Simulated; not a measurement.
# MoP4: properties at the relaxed cell, part 4 of 4

The task, for MoP4: relax it again with other functionals.

DFT PBE, scalar-relativistic, plane waves, PAW. Steps at another level of theory say so in their titles or inputs.

### Step 5. Changing settings: xc_grid 2, hubbard.sites [{species: Mo, l: d, u_eff: 2.0}], hubbard.double_counting fll

Contents of input.yaml:

```yaml
crystal:
  lattice:
    - [2.6436608711, -5.5465158654, 0.0056961798]
    - [2.6436608711, 5.5465158654, 0.0056961798]
    - [-2.0299253641, 0.0, 5.396031893]
  atoms:
    - { symbol: Mo, position: [0.9420186112, 0.0579813888, 0.25] }
    - { symbol: Mo, position: [0.0579813888, 0.9420186112, 0.75] }
    - { symbol: P, position: [0.1839192749, 0.3753249915, 0.6826050224] }
    - { symbol: P, position: [0.6246750085, 0.8160807251, 0.8173949776] }
    - { symbol: P, position: [0.8160807251, 0.6246750085, 0.3173949776] }
    - { symbol: P, position: [0.3753249915, 0.1839192749, 0.1826050224] }
    - { symbol: P, position: [0.0572160752, 0.4978970552, 0.1901178555] }
    - { symbol: P, position: [0.5021029448, 0.9427839248, 0.3098821445] }
    - { symbol: P, position: [0.9427839248, 0.5021029448, 0.8098821445] }
    - { symbol: P, position: [0.4978970552, 0.0572160752, 0.6901178555] }
basis:
  ecutwfc: 420
  xc_grid: 2
kpoints:
  mp_grid: { grid: [8, 8, 8] }
hamiltonian:
  xc: pbe
  dispersion: d3bj
  hubbard: { sites: [{ species: Mo, l: d, u_eff: 2.0 }], double_counting: fll }
scf:
  occupations: { method: gaussian, width: 0.1 }
output:
  forces: true
  eigenvalues: true
  stress: true
```

Launch:

```sh
> dft run input.yaml --threads 2 --pin off --max-ram 5120MiB --backend cpu --events-out ev --progress --plain --runs-dir out
```

Output, cut to the lines that bear on the results:

```text
Warning: RAYON_NUM_THREADS=2 ignored (pool sized by the plan → 2); use --threads N
Mo: projections on atomic orbitals take those of the free atom [Ar 3d10] 4s2 4p6 4d5 5s1, of charge +0.00 (hamiltonian.pseudopotentials.projection_atoms); the dataset's partial waves leave at most 6.0e-6 of an orbital's norm unspanned inside its sphere
[...]
  atom   5  P     -0.05585256    -0.07314992    -0.05775677
  atom   6  P      0.05585256    -0.07314992     0.05775677
  atom   7  P      0.05182448     0.05581494     0.01088232
  atom   8  P     -0.05182448     0.05581494    -0.01088232
[...]
--- Stress (GPa, compression-positive) ---
        0.027086       0.000000      -0.187546
        0.000000       0.078505       0.000000
       -0.187546       0.000000       0.112889
  P = ⅓ Tr σ = 0.0728 GPa (0.728 kbar)
--- Band table (eV; the first three rows and the last of 150) ---
[...]
Occupation matrices written to <dir>
```

Wall time 38 s (2 threads of Arm Neoverse V2, shared host); peak memory 1.7 GiB.

```csv
run,ending,energy change,pressure (GPa),gap (eV),force (eV/Å),cycles,time
step 4,converged,0,0.0,0.00,0.00,-,3.4 min
variant,converged,+467.3 meV/atom (U changed: no physical gain or loss),0.1,0.00,0.11,9,38 s
```

Changing the Hubbard U moves the energy by +467.3 meV/atom, and the largest force goes from 0.00 to 0.11 eV/Å. The U term adds an energy of its own, so the shift says nothing about which run is better.

### Step 6. One structure, several functionals

Lengths are those of the vectors of the cell that was run.

```csv
functional,a (Å),b (Å),c (Å),volume (Å³/atom),against the listed cell,gap on the mesh (eV)
PBE,6.210,6.210,5.860,16.42,+1.9 %,0.00
PBEsol,6.156,6.156,5.778,15.92,-1.2 %,0.00
PBE+D3(BJ),6.144,6.144,5.765,15.84,-1.7 %,0.00
```

### Step 7. What came out

What follows sums up all 4 parts.

| quantity | value |
| --- | --- |
| step 3, run with basis.precision f64, n_extra_bands 8, lower_state_search off, eigensolver.kind davidson (against step 2) | 0.0 meV/atom |
| step 5, run with xc_grid 2, hubbard.sites [{species: Mo, l: d, u_eff: 2.0}], hubbard.double_counting fll (against step 4) | +467.3 meV/atom; the largest force goes from 0.00 to 0.11 eV/Å |

The volumes rise in the order PBE+D3(BJ), PBEsol, PBE, over 3.7 %. PBEsol comes nearest to the reported cell (-1.2 %), which holds thermal expansion that these runs lack.
